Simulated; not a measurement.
Crystal: ZrB.

```xyz
2
Lattice="0.0000 2.3250 2.3250 2.3250 0.0000 2.3250 2.3250 2.3250 0.0000" Properties=species:S:1:pos:R:3 pbc="T T T"
Zr    0.0000    0.0000    0.0000
B     2.3250    2.3250    2.3250
```

Base run:

* Program: an electronic-structure code
* Functional: PBEsol
* Potentials or basis: built-in PAW
* Cutoff: 420 eV (not typed: the program's choice for these potentials)
* k mesh: 10 × 10 × 10
* Occupations: fermi-dirac, width 0.05 eV
* Spin: no spin polarisation

Its results: band gap on the k mesh none (metal or under the smearing width); pressure 29.2 GPa.

Question: After a change of settings the same cell gave: band gap on the k mesh none (metal or under the smearing width); pressure 32.3 GPa. Which change was it?
A. hubbard terms from none to Zr d U = 2 eV; hubbard projectors from none to ortho-atomic (the default)
B. hubbard terms from none to Zr d U = 4 eV; hubbard projectors from none to ortho-atomic (the default)
C. spin from no spin polarisation to spin-orbit coupling, no magnetisation; potential files from those of the base run to others of the same set

Answer: A.

Caveats: the pressure on the cell as given is tens of GPa; the PAW data sets come from PBE, with cores solved anew for the run's functional, which leaves a small shift of forces and pressure; U without spin polarisation on a metal has little footing (some runs); the U is typed as a test and isn't derived for this compound (some runs).

Wall-clock times with 2 atoms in the input: PBEsol band structure, 1.7 s; PBEsol+U band structure (7 runs), 1.9 to 2.4 s each; PBEsol band structure with spin-orbit coupling, 7.2 s. They ran on 2 threads of AMD EPYC 7R43 (Zen 3). Launch command: `dft run input.yaml --threads 2 --pin off --max-ram 5632MiB --backend cpu --events-out ev --progress --plain --runs-dir out`. Each time covers all that its run computed. The hosts were shared, and the program was a development build.
